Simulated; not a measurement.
**BeGaH (singlet): inputs that go wrong at distance Ga1–Be2 = 1.994 Å**

2 inputs are run for BeGaH (singlet) as typed; the log has to tell whether the result can be used and what must change.

Computed with an electronic-structure code, Gaussian basis. Level: the settings change from run to run.

### Step 1. What is computed

The geometry derives from a PBE0/def2-TZVP stationary point (not a proven minimum). One bond is set to the value named and the two fragments are kept rigid. No spin-orbit coupling is included. 

3 atoms, charge 0, spin multiplicity 1.

Atoms are counted from 1 here; the program's logs count them from 0.

Bond lengths: Ga1–Be2 1.994 Å, Be2–H3 1.359 Å. Angles: Ga1–Be2–H3 180.0°.

### Step 2. Attempt 1

The input, in.yaml:

```yaml
crystal:
  periodic: [false, false, false]
  atoms:
    - {symbol: Ga, position_ang: [0.000000, 0.000000, -1.782457]}
    - {symbol: Be, position_ang: [0.000000, 0.000000, 0.211543]}
    - {symbol: H, position_ang: [0.000000, 0.000000, 1.570913]}
basis:
  gaussian: {orbitals: cc-pVDZ}
correlation: {method: sc_nevpt2, electrons: outside_noble_gas, active_space: {window: {electrons: 2, orbitals: 2}, states: [{multiplicity: 1, irrep: E1u, weights: [1]}]}}
accuracy: high
```

Launch:

```console
dft run in.yaml --threads 1 --pin off --events-out ev --progress --plain --max-ram 2393MiB
```

What it wrote:

```text
Functional definition: HF
  name "HF"
  cite "Fock, Z. Phys. 61, 126 (1930) doi:10.1007/BF01340294"
  parent pbe
  exchange = exact_x
  correlation = 0
882 factors; integrals over basis functions are off by at most 4.5e-9 eV
mean field evaluation 1: about -52744.0741 eV, gradient 9.4e0 eV
mean field evaluation 2: about -52744.1413 eV, gradient 9.6e0 eV
mean field evaluation 4: about -52744.8684 eV, gradient 6.3e-1 eV
mean field evaluation 8: about -52744.8738 eV, gradient 4.4e-2 eV
mean field evaluation 16: about -52744.8738 eV, gradient 3.1e-8 eV
mean field -52744.87382948 eV, -1938.3383614739 hartree, gradient 3.1e-8 eV, S^2 0.000000; 0 other end points of the search recorded, 0 dependent functions left out; unrestricted orbitals would lower it
reference -52744.87382948 eV, -1938.3383614739 hartree; 18, 18 occupied and 28, 28 virtual orbitals, 882 factors
Error: the irrep E1u is not accepted for these orbitals, which take A1, B1, B2, A2, or 1 to 4
```

Run time: 0.93 s. Hardware: 1 thread of Arm Neoverse V1, shared host.

What is wrong: The run stopped with an error. The symmetry label isn't in the molecule's group. Cure: name an irrep that the log lists.

### Step 3. Attempt 2

The input, in.yaml:

```yaml
crystal:
  periodic: [false, false, false]
  atoms:
    - {symbol: Ga, position_ang: [0.000000, 0.000000, -1.782457]}
    - {symbol: Be, position_ang: [0.000000, 0.000000, 0.211543]}
    - {symbol: H, position_ang: [0.000000, 0.000000, 1.570913]}
basis:
  gaussian: {orbitals: "6-31G*"}
magnetization: {spin_polarized: false, initial_magnetization: 1}
correlation: {active_space: {window: {electrons: 2, orbitals: 5}}}
scf: {lower_state_search: off}
output: {forces: true}
```

Same command.

What it wrote:

```text
Error: a molecule whose nuclei and cores have a total charge of 36 cannot have a net charge of 0 together with 1 unpaired electrons
```

Run time: 0.03 s. Hardware: 1 thread of Arm Neoverse V1, shared host.

**Diagnosis.** The run was refused. The number of unpaired electrons doesn't fit the electron count. To mend it, make charge and initial_magnetization agree.

### Step 4. Summary

```csv
attempt,level,ended,cause,time
1,"NEVPT2(2,2)/cc-pVDZ",stopped by an error,the symmetry label isn't in the molecule's group,0.93 s
2,"CASSCF(2,5)/6-31G*",refused,the number of unpaired electrons doesn't fit the electron count,0.03 s
```

1 stopped by an error, 1 refused.
